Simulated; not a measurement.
# Zr2Pd2Se: from a guess to a relaxed structure, part 2 of 4

Where does this trial cell of Zr2Pd2Se go when cell and atoms are let free?

DFT PBE, scalar-relativistic, plane waves, PAW. Earlier steps stand in the parts before.

## Step 4: Rough relaxation on the coarse mesh

The input, input.yaml:

```yaml
crystal:
  lattice:
    - [4.28497792, 0.0, 0.0]
    - [0.0, 4.28497792, 0.0]
    - [0.0, 0.0, 9.70006967]
  atoms:
    - { symbol: Zr, position: [0.0, 0.0, 0.5] }
    - { symbol: Zr, position: [0.5, 0.5, 0.5] }
    - { symbol: Zr, position: [0.0, 0.5, 0.87732792] }
    - { symbol: Zr, position: [0.5, 0.0, 0.12267208] }
    - { symbol: Pd, position: [0.0, 0.0, 0.0] }
    - { symbol: Pd, position: [0.5, 0.5, 0.0] }
    - { symbol: Pd, position: [0.0, 0.5, 0.62241143] }
    - { symbol: Pd, position: [0.5, 0.0, 0.37758857] }
    - { symbol: Se, position: [0.0, 0.5, 0.24427675] }
    - { symbol: Se, position: [0.5, 0.0, 0.75572325] }
basis:
  ecutwfc: 420
kpoints:
  mp_grid: { grid: [4, 4, 2] }
hamiltonian:
  xc: pbe
scf:
  occupations: { method: gaussian, width: 0.1 }
  lower_state_search: "off"
output:
  forces: true
  stress: true
  eigenvalues: true
relax:
  adjacent_minimum: "off"
  f_tol: 0.04
  max_steps: 70
  cell: { stress_tol: 0.4 }
```

On the command line:

```bash
$ dft run input.yaml --threads 1 --pin off --max-ram 2560MiB --backend cpu --events-out ev --progress --plain --runs-dir out
```

Output:

```text
Warning: RAYON_NUM_THREADS=1 ignored (pool sized by the plan → 1); use --threads N
Engine: dft, x86_64-unknown-linux-gnu
Pseudopotentials: kind: paw
Pseudopotential: Zr, paw, valence charge 12, recommended cutoff 420 eV (normal), Zr.paw
Pseudopotential: Pd, paw, valence charge 18, recommended cutoff 420 eV (normal), Pd.paw
Pseudopotential: Se, paw, valence charge 16, recommended cutoff 420 eV (normal), Se.paw
Functional definition: PBE
  parameter kappa = 0.804
  parameter beta = 0.06672455060314922
  exchange = pbe_x(kappa = kappa, mu = beta*pi^2/3)
  correlation = pbe_c(beta = beta)
Crystal: 10 atoms, lattice volume = 178.103 Å³
Basis set: ecut = 420 eV, 3465 PW (Γ), exchange–correlation on 60×60×144 points (8 copies of the dense FFT grid, shifted against one another)
Bands: 92, of which v1, the nominal top of the filled ones, is band 76 counted from 1 (75 counted from 0)
Symmetry: 16 space group operations
Space group: P4/nmm (ITA 129), of the structure as read, at distance tolerance 5.6e-5 Å
k-points: 12 of 32
Non-local potential: Zr, projectors of the file, l = 0: 3, l = 1: 2, l = 2: 2, l = 3: 2
Non-local potential: Pd, projectors of the file, l = 0: 2, l = 1: 2, l = 2: 2, l = 3: 1
Non-local potential: Se, projectors of the file, l = 0: 2, l = 1: 2, l = 2: 3, l = 3: 1
PAW form: soft (Blöchl's): semilocal exchange-correlation on the pseudo side does not see the compensation charge
PAW one-centre angular grid: Zr, 590 points (default); XC on 64 Gauss nodes
PAW one-centre angular grid: Pd, 590 points (default); XC on 64 Gauss nodes
PAW one-centre angular grid: Se, 590 points (default); XC on 64 Gauss nodes
Initial density: superposition of atomic densities (neutral atoms: chi_scale 0, normalization atom), corrected by the library's trained network
Initial wavefunctions: pseudopotential atomic-orbital guess
Functional: x = pbe(κ = 0.804, μ = 0.2195149727645171), c = pbe(β = 0.06672455060314922)
SCF iter   1: F=—  HF=-55562.632668 eV  |F-HF|=—  |Δ(HF+E_count)|=         —  Δρ=8.78e-3  dr2=2.95e-1  ethr=1.77e-3  ⟨swp⟩=5.2  Hψ=3704  notcnv=0  defer=1
preconditioner: auto → Kerker (q_TF=auto, 2.657 Å⁻¹)  [metal: Δε(μ)=0.051 eV  Ē_g=6.700 eV  σ=0.100 eV  W_gap=0.27  n_scr=56 (ndim 8)  ℏωp=22.9 eV  f_vac=0.000  D(μ)=10.22/eV (n_scr^D=92)]
SCF iter   2: F=—  HF=-55562.600848 eV  |F-HF|=—  |Δ(HF+E_count)|=   3.18e-2  Δρ=5.12e-3  dr2=1.23e-1  ethr=1.94e-4  ⟨swp⟩=1.0  Hψ=1272  notcnv=0  defer=1
SCF iter   3: F=—  HF=-55562.576996 eV  |F-HF|=—  |Δ(HF+E_count)|=   2.39e-2  Δρ=1.09e-3  dr2=5.34e-3  ethr=8.11e-5  ⟨swp⟩=2.0  Hψ=1342  notcnv=0  defer=1
SCF iter   4: F=—  HF=-55562.575663 eV  |F-HF|=—  |Δ(HF+E_count)|=   1.33e-3  Δρ=6.11e-4  dr2=6.41e-4  ethr=3.51e-6  ⟨swp⟩=2.0  Hψ=1690  notcnv=0  defer=1
SCF iter   5: F=—  HF=-55562.575564 eV  |F-HF|=—  |Δ(HF+E_count)|=   9.83e-5  Δρ=1.55e-4  dr2=6.75e-5  ethr=4.21e-7  ⟨swp⟩=2.0  Hψ=1681  notcnv=0  defer=1
SCF iter   6: F=—  HF=-55562.575538 eV  |F-HF|=—  |Δ(HF+E_count)|=   2.64e-5  Δρ=5.70e-5  dr2=7.17e-6  ethr=4.44e-8  ⟨swp⟩=2.8  Hψ=1792  notcnv=0  defer=13
SCF iter   7: F=—  HF=-55562.575538 eV  |F-HF|=—  |Δ(HF+E_count)|=   1.91e-7  Δρ=1.79e-5  dr2=6.80e-7  ethr=4.71e-9  ⟨swp⟩=2.0  Hψ=1699  notcnv=0  defer=21
SCF iter   8: F=-55562.575538 eV  HF=-55562.575538 eV  |F-HF|=2.63e-9  |Δ(HF+E_count)|=   9.14e-8  Δρ=5.55e-6  dr2=5.91e-8  ethr=6.58e-11  ⟨swp⟩=8.0  Hψ=4558  notcnv=0
SCF 1 converged in 8 iterations: F = -55562.575538 eV  dr2 = 5.91e-8
relax step   1: F+E_penalty+E_count = -55562.57553790 eV  Δ(F+E_penalty+E_count) = +0.000e0 eV  max|allowed force component| = 2.781e0 eV/Å  Δτ_max = 0.0000 Å  P = +35.693 GPa  Ω = 178.103 Å³  (8 SCF iters, dr2 threshold 1.00e-7 eV, accepted)
[... from here on, the SCF cycles and remarks between the steps are left out ...]
relax step   2: F+E_penalty+E_count = -55566.32016790 eV  Δ(F+E_penalty+E_count) = -3.745e0 eV  max|allowed force component| = 5.200e-1 eV/Å  Δτ_max = 0.0533 Å  P = +10.150 GPa  Ω = 203.817 Å³  energy of the carried Pulay correction = -1.026e-2 eV  (9 SCF iters, dr2 threshold 1.00e-6 eV, accepted)
relax step   3: F+E_penalty+E_count = -55566.91293568 eV  Δ(F+E_penalty+E_count) = -5.928e-1 eV  max|allowed force component| = 5.804e-1 eV/Å  Δτ_max = 0.0978 Å  P = +2.697 GPa  Ω = 216.133 Å³  energy of the carried Pulay correction = -1.470e-2 eV  (9 SCF iters, dr2 threshold 1.00e-6 eV, accepted)
relax step   4: F+E_penalty+E_count = -55567.23343225 eV  Δ(F+E_penalty+E_count) = -3.205e-1 eV  max|allowed force component| = 6.420e-1 eV/Å  Δτ_max = 0.1936 Å  P = -0.036 GPa  Ω = 222.354 Å³  energy of the carried Pulay correction = -1.684e-2 eV  (10 SCF iters, dr2 threshold 1.00e-6 eV, accepted)
relax step   5: F+E_penalty+E_count = -55567.48367011 eV  Δ(F+E_penalty+E_count) = -2.502e-1 eV  max|allowed force component| = 4.213e-1 eV/Å  Δτ_max = 0.1828 Å  P = +0.079 GPa  Ω = 224.143 Å³  energy of the carried Pulay correction = -1.745e-2 eV  (10 SCF iters, dr2 threshold 1.00e-6 eV, accepted)
relax step   6: F+E_penalty+E_count = -55567.60789059 eV  Δ(F+E_penalty+E_count) = -1.242e-1 eV  max|allowed force component| = 2.664e-1 eV/Å  Δτ_max = 0.1949 Å  P = +0.683 GPa  Ω = 226.113 Å³  energy of the carried Pulay correction = -1.811e-2 eV  (10 SCF iters, dr2 threshold 1.00e-6 eV, accepted)
relax step   7: F+E_penalty+E_count = -55567.64996854 eV  Δ(F+E_penalty+E_count) = -4.208e-2 eV  max|allowed force component| = 3.988e-1 eV/Å  Δτ_max = 0.1803 Å  P = +0.604 GPa  Ω = 229.831 Å³  energy of the carried Pulay correction = -1.933e-2 eV  (10 SCF iters, dr2 threshold 1.00e-6 eV, accepted)
relax step   8: F+E_penalty+E_count = -55567.69272955 eV  Δ(F+E_penalty+E_count) = -4.276e-2 eV  max|allowed force component| = 2.624e-1 eV/Å  Δτ_max = 0.0575 Å  P = +0.077 GPa  Ω = 232.135 Å³  energy of the carried Pulay correction = -2.008e-2 eV  (9 SCF iters, dr2 threshold 1.00e-6 eV, accepted)
relax step   9: F+E_penalty+E_count = -55567.68663904 eV  Δ(F+E_penalty+E_count) = +6.091e-3 eV  max|allowed force component| = 2.340e-1 eV/Å  Δτ_max = 0.1953 Å  P = +0.124 GPa  Ω = 237.998 Å³  energy of the carried Pulay correction = -2.195e-2 eV  (9 SCF iters, dr2 threshold 1.00e-6 eV, rejected (line search))
relax step  10: F+E_penalty+E_count = -55567.71858045 eV  Δ(F+E_penalty+E_count) = -2.585e-2 eV  max|allowed force component| = 8.417e-2 eV/Å  Δτ_max = 0.0881 Å  P = -0.468 GPa  Ω = 235.506 Å³  energy of the carried Pulay correction = -2.116e-2 eV  (11 SCF iters, accepted)
relax step  11: F+E_penalty+E_count = -55567.72027079 eV  Δ(F+E_penalty+E_count) = -1.690e-3 eV  max|allowed force component| = 6.985e-2 eV/Å  Δτ_max = 0.0248 Å  P = +0.247 GPa  Ω = 234.754 Å³  energy of the carried Pulay correction = -2.092e-2 eV  (7 SCF iters, dr2 threshold 7.37e-7 eV, accepted)
relax step  12: F+E_penalty+E_count = -55567.72190302 eV  Δ(F+E_penalty+E_count) = -1.632e-3 eV  max|allowed force component| = 3.899e-2 eV/Å  Δτ_max = 0.0066 Å  P = +0.026 GPa  Ω = 235.218 Å³  energy of the carried Pulay correction = -2.107e-2 eV  (7 SCF iters, dr2 threshold 3.05e-7 eV, accepted)
relax step  13: F+E_penalty+E_count = -55567.72443381 eV  Δ(F+E_penalty+E_count) = -2.531e-3 eV  max|allowed force component| = 4.428e-2 eV/Å  Δτ_max = 0.0146 Å  P = -0.132 GPa  Ω = 236.266 Å³  energy of the carried Pulay correction = -2.140e-2 eV  (10 SCF iters, accepted)
relax step  14: F+E_penalty+E_count = -55567.72986471 eV  Δ(F+E_penalty+E_count) = -5.431e-3 eV  max|allowed force component| = 3.623e-2 eV/Å  Δτ_max = 0.0410 Å  P = -0.035 GPa  Ω = 237.964 Å³  energy of the carried Pulay correction = -2.194e-2 eV  (10 SCF iters, dr2 threshold 1.23e-7 eV, accepted)
relax step  15: F+E_penalty+E_count = -55567.80119835 eV  Δ(F+E_penalty+E_count) = -7.133e-2 eV  max|allowed force component| = 3.478e-2 eV/Å  Δτ_max = 0.0000 Å  P = +0.579 GPa  Ω = 237.964 Å³  stress off target by 6.41e-1 GPa  SCF on the basis re-selected at this cell (its energy is not comparable with the rows above)  (8 SCF iters)
relax step  16: F+E_penalty+E_count = -55567.77447890 eV  Δ(F+E_penalty+E_count) = +2.672e-2 eV  max|allowed force component| = 3.716e-1 eV/Å  Δτ_max = 0.1054 Å  P = -0.495 GPa  Ω = 245.755 Å³  energy of the carried Pulay correction = -1.698e-3 eV  (10 SCF iters, dr2 threshold 1.00e-6 eV, rejected (line search))
relax step  17: F+E_penalty+E_count = -55567.80468202 eV  Δ(F+E_penalty+E_count) = -3.484e-3 eV  max|allowed force component| = 7.500e-2 eV/Å  Δτ_max = 0.0351 Å  P = -0.149 GPa  Ω = 241.456 Å³  energy of the carried Pulay correction = -7.552e-4 eV  (11 SCF iters, accepted)
relax step  18: F+E_penalty+E_count = -55567.80779710 eV  Δ(F+E_penalty+E_count) = -3.115e-3 eV  max|allowed force component| = 4.649e-2 eV/Å  Δτ_max = 0.0219 Å  P = +0.022 GPa  Ω = 241.936 Å³  energy of the carried Pulay correction = -8.481e-4 eV  (9 SCF iters, dr2 threshold 3.52e-7 eV, accepted)
relax step  19: F+E_penalty+E_count = -55567.80833439 eV  Δ(F+E_penalty+E_count) = -5.373e-4 eV  max|allowed force component| = 1.062e-2 eV/Å  Δτ_max = 0.0096 Å  P = -0.060 GPa  Ω = 241.890 Å³  energy of the carried Pulay correction = -8.269e-4 eV  (7 SCF iters, dr2 threshold 1.35e-7 eV, accepted)
relax step  20: F+E_penalty+E_count = -55567.80913815 eV  Δ(F+E_penalty+E_count) = -8.038e-4 eV  max|allowed force component| = 1.065e-2 eV/Å  Δτ_max = 0.0000 Å  P = -0.068 GPa  Ω = 241.890 Å³  stress off target by 7.31e-2 GPa  SCF on the basis re-selected at this cell (its energy is not comparable with the rows above)  (6 SCF iters)
basis re-selected at this cell: Δ(F+E_penalty+E_count) = -8.038e-4 eV, ΔP = -0.008 GPa vs the last step (what re-selecting the basis moved, of the pressure what is left beyond the Pulay correction that the steps carried, after the strain that the cell walked since its last selection, with what the two solves' SCF thresholds leave and, on support functions, any second-order correction that the steps lacked; it is no measure of the basis error at this ecutwfc). This SCF's stress stands 7.31e-2 GPa from its target on what of the cell is left free (relax.cell.stress_tol is 4.00e-1 GPa) and its largest allowed force component is 1.06e-2 eV/Å (relax.f_tol is 4.00e-2 eV/Å): within both
SCF converged after 6 iterations
Free energy (F): -55567.809138 eV
Harris-Foulkes:  -55567.809138 eV  (|F-HF|=6.84e-10)
Internal energy: -55567.748202 eV  (E = F + TS)
E sigma→0 (E₀):  -55567.778670 eV
Entropy (-TS):   -0.060936 eV (-6.094 meV/atom)
Fermi energy:    11.838583 eV
--- Per-component energies (eV) ---
  E_band       = -2384.555035
  E_kinetic    = 3632.519827
  E_local      = -19801.053763  (includes V_loc(G=0)·N_el)
  E_nonlocal   = -6.463346
  E_hartree    = 8403.543040
  E_xc         = -1530.089161
  E_vxc        = -1806.488940  (∫ρ·V_xc dr)
  E_paw        = -30642.692824  (= ΣΔE_a)
  E_vpaw       = -1210.155349  (= ΣTr[D̂ρ^β])
  E_aug_tail   = -0.000216  (compensation charges beyond the density's cutoff)
  E_ewald      = -15623.511758
  E_smearing   = -0.060936  (= −TS)
  E_closure    = -0.000000  (closes the sum)
  Σ components = -55567.809138   (vs F -55567.809138, Δ=0.00e0)
--- Forces (eV/Å), atoms counted from 1 ---
  atom   1  Zr     0.00000000     0.00000000     0.00000000
  atom   2  Zr     0.00000000     0.00000000     0.00000000
  atom   3  Zr    -0.00000000     0.00000000     0.01064650
  atom   4  Zr    -0.00000000     0.00000000    -0.01064650
  atom   5  Pd     0.00000000     0.00000000     0.00000000
  atom   6  Pd     0.00000000     0.00000000     0.00000000
  atom   7  Pd    -0.00000000     0.00000000    -0.00341660
  atom   8  Pd     0.00000000     0.00000000     0.00341660
  atom   9  Se     0.00000000     0.00000000     0.00833507
  atom  10  Se     0.00000000     0.00000000    -0.00833507
  max |Σ_I F_I| component: 3.23e-27 eV/Å
--- Stress (GPa, compression-positive) ---
       -0.073137       0.000000       0.000000
        0.000000      -0.073137       0.000000
        0.000000       0.000000      -0.057131
  P = ⅓ Tr σ = -0.0678 GPa (-0.678 kbar)
--- Band table (eV; the first three rows and the last of 12) ---
  k-point 0: bands = ["-73.2733", "-73.2711", "-72.8637", "-72.8637", "-39.0529", "-39.0529", "-39.0298", "-39.0298", "-38.9573", "-38.9297", "-38.8844", "-38.8750", "-38.5011", "-38.5011", "-38.5009", "-38.5009", "-37.9537", "-37.9303", "-37.5832", "-37.5315", "-36.5046", "-36.5023", "-36.4951", "-36.4951", "-36.4825", "-36.4825", "-36.4824", "-36.4824", "-36.4721", "-36.4721", "-16.0248", "-16.0248", "-16.0175", "-16.0175", "-15.9701", "-15.9518", "-15.7597", "-15.7597", "-15.7565", "-15.6568", "-15.4304", "-15.4304", "-1.9774", "-1.6639", "6.3951", "6.5796", "6.8242", "7.0595", "7.4335", "7.4335", "7.6345", "8.1536", "8.1536", "8.2013", "8.2725", "8.2739", "8.2831", "8.2831", "8.3073", "8.4237", "8.4237", "8.4946", "8.4946", "8.6842", "8.7240", "8.7271", "8.7417", "8.8200", "8.8200", "8.9919", "9.5111", "10.0037", "10.5351", "10.8046", "11.1647", "11.3359", "11.6495", "11.6495", "12.4477", "12.9899", "13.0094", "13.0094", "13.0411", "13.3244", "13.5333", "13.5333", "13.5941", "13.9342", "14.2375", "14.4793", "14.9805", "14.9805"]
[... 3 lines left out ...]
--- Relaxed structure (18 steps of the walk, 16 accepted, 2 SCFs on fresh bases) ---
  F+E_penalty+E_count = -55567.80913815 eV   max|allowed force component| = 1.065e-2 eV/Å   (the final SCF, on the basis selected at the relaxed cell)
  cell:  # Å, volume = 241.8904 Å³
    - [4.71662601540988, -1.2650979956301116e-33, 0.0]
    - [-1.2650979956301116e-33, 4.71662601540988, 0.0]
    - [0.0, 0.0, 10.87316143382838]
  atoms:
    - { symbol: Zr, position: [-6.923628820890917e-35, 1.8013549309583065e-35, 0.5] }
    - { symbol: Zr, position: [0.5, 0.5, 0.5] }
    - { symbol: Zr, position: [-5.220593457314354e-35, 0.5, 0.8845829862663644] }
    - { symbol: Zr, position: [0.5, -2.4123408139734045e-35, 0.11541701373363587] }
    - { symbol: Pd, position: [3.215576565351013e-35, 1.861048954011505e-36, 1.7883618726388024e-19] }
    - { symbol: Pd, position: [0.5, 0.5, 1.7883618726388016e-19] }
    - { symbol: Pd, position: [1.1318162341542616e-34, 0.5, 0.6497476348570131] }
    - { symbol: Pd, position: [0.5, 2.2121902660891305e-36, 0.35025236514298685] }
    - { symbol: Se, position: [-1.3782296499047445e-36, 0.5, 0.3623879573360655] }
    - { symbol: Se, position: [0.5, 5.021320762710292e-36, 0.6376120426639345] }
```

Wall time 12 min (1 thread of Intel Xeon at 2.50GHz (Skylake/Cascade Lake), shared host); peak memory 0.66 GiB.

The steps of the relaxation:

| step | energy from step 1 (eV/cell) | largest force component (eV/Å) | pressure (GPa) | volume (Å³) |
| --- | --- | --- | --- | --- |
| 1 | 0.0000 | 2.7806 | 35.69 | 178.10 |
| 2 | -3.7446 | 0.5200 | 10.15 | 203.82 |
| 3 | -4.3374 | 0.5804 | 2.70 | 216.13 |
| 4 | -4.6579 | 0.6420 | -0.04 | 222.35 |
| 5 | -4.9081 | 0.4213 | 0.08 | 224.14 |
| 6 | -5.0324 | 0.2664 | 0.68 | 226.11 |
| 7 | -5.0744 | 0.3988 | 0.60 | 229.83 |
| 8 | -5.1172 | 0.2624 | 0.08 | 232.13 |
| 9 | -5.1111 | 0.2340 | 0.12 | 238.00 |
| 10 | -5.1430 | 0.0842 | -0.47 | 235.51 |
| 11 | -5.1447 | 0.0699 | 0.25 | 234.75 |
| 12 | -5.1464 | 0.0390 | 0.03 | 235.22 |
| 13 | -5.1489 | 0.0443 | -0.13 | 236.27 |
| 14 | -5.1543 | 0.0362 | -0.03 | 237.96 |
| 15 | -5.2257 | 0.0348 | 0.58 | 237.96 |
| 16 | -5.1989 | 0.3716 | -0.49 | 245.75 |
| 17 | -5.2291 | 0.0750 | -0.15 | 241.46 |
| 18 | -5.2323 | 0.0465 | 0.02 | 241.94 |
| 19 | -5.2328 | 0.0106 | -0.06 | 241.89 |
| 20 | -5.2336 | 0.0106 | -0.07 | 241.89 |

Step 1 is the start. Steps 15, 20 each repeat the geometry before them on a plane-wave basis chosen anew, so the energy can jump there without any move. Steps 9, 16 were tried and not accepted.

|  | before | after | change |
| --- | --- | --- | --- |
| a (Å) | 4.285 | 4.717 | +10.1 % |
| b (Å) | 4.285 | 4.717 | +10.1 % |
| c (Å) | 9.700 | 10.873 | +12.1 % |
| volume (Å³/atom) | 17.81 | 24.19 | +35.8 % |
| shortest distance (Å) | 2.450 | 2.553 | +4.2 % |
| space group (0.01 Å) | P4/nmm | P4/nmm | same |

The run keeps the 16 symmetry operations of the start, so it could not have lowered the symmetry.

## Step 5: Spin check on a coarse mesh

The input, input.yaml:

```yaml
crystal:
  lattice:
    - [4.7166260154, 0.0, 0.0]
    - [0.0, 4.7166260154, 0.0]
    - [0.0, 0.0, 10.8731614338]
  atoms:
    - { symbol: Zr, position: [0.0, 0.0, 0.5] }
    - { symbol: Zr, position: [0.5, 0.5, 0.5] }
    - { symbol: Zr, position: [0.0, 0.5, 0.8845829863] }
    - { symbol: Zr, position: [0.5, 0.0, 0.1154170137] }
    - { symbol: Pd, position: [0.0, 0.0, 0.0], spin: 1.0 }
    - { symbol: Pd, position: [0.5, 0.5, 0.0], spin: 1.0 }
    - { symbol: Pd, position: [0.0, 0.5, 0.6497476349], spin: 1.0 }
    - { symbol: Pd, position: [0.5, 0.0, 0.3502523651], spin: 1.0 }
    - { symbol: Se, position: [0.0, 0.5, 0.3623879573] }
    - { symbol: Se, position: [0.5, 0.0, 0.6376120427] }
basis:
  ecutwfc: 420
kpoints:
  mp_grid: { grid: [4, 4, 2] }
hamiltonian:
  xc: pbe
scf:
  occupations: { method: gaussian, width: 0.1 }
  lower_state_search: "off"
output:
  forces: true
  stress: true
  eigenvalues: true
  populations: true
magnetization:
  spin_polarized: true
```

On the command line:

```bash
$ dft run input.yaml --threads 1 --pin off --max-ram 2560MiB --backend cpu --events-out ev --progress --plain --runs-dir out
```

Output, shortened:

```text
[...]
SCF converged after 21 iterations
Magnetization: 0.0003 μB (76.0001 up, 75.9999 down)
Absolute magnetization: 0.0003 μB (∫|ρ↑−ρ↓|, with the PAW one-centre terms)
Spin contamination: 0.0000 ħ² per cell (⟨S²⟩ above its minimum at these occupations)
[...]
Free energy (F): -55567.809138 eV
[...]
E sigma→0 (E₀):  -55567.778670 eV
Entropy (-TS):   -0.060936 eV (-6.094 meV/atom)
Fermi energy:    11.838575 eV
[...]
--- Löwdin populations: 10 sites ---
  site symbol       q [e]    m [muB]
     0     Zr     11.9788     0.0001
     1     Zr     11.9788     0.0001
     2     Zr     12.2912     0.0000
     3     Zr     12.2912     0.0000
     4     Pd     17.1717     0.0000
     5     Pd     17.1717     0.0000
     6     Pd     17.2768     0.0000
     7     Pd     17.2768     0.0000
     8     Se     16.3011    -0.0000
     9     Se     16.3011    -0.0000
  spilling = 0.012901 (of n_electrons = 152.000000)
```

Run time: 2.8 min. Hardware: 1 thread of Intel Xeon at 2.50GHz (Skylake/Cascade Lake), shared host; peak memory 0.83 GiB.

Per atom:

```
atom  Löwdin electrons
 Zr1             11.98
 Zr2             11.98
 Zr3             12.29
 Zr4             12.29
 Pd5             17.17
 Pd6             17.17
 Pd7             17.28
 Pd8             17.28
 Se9             16.30
Se10             16.30
```

The Löwdin counts miss 1.96 of the 152 electrons, which the atomic orbitals do not span, so they are no charges.

The same cell is solved with trial moments on Pd. The largest site moment that stays is 0.00 μB and the cell's total 0.00 μB. The workflow keeps spin only above 0.25 μB on a site, so the next run goes without spin.

(Continued in part 3 of 4.)
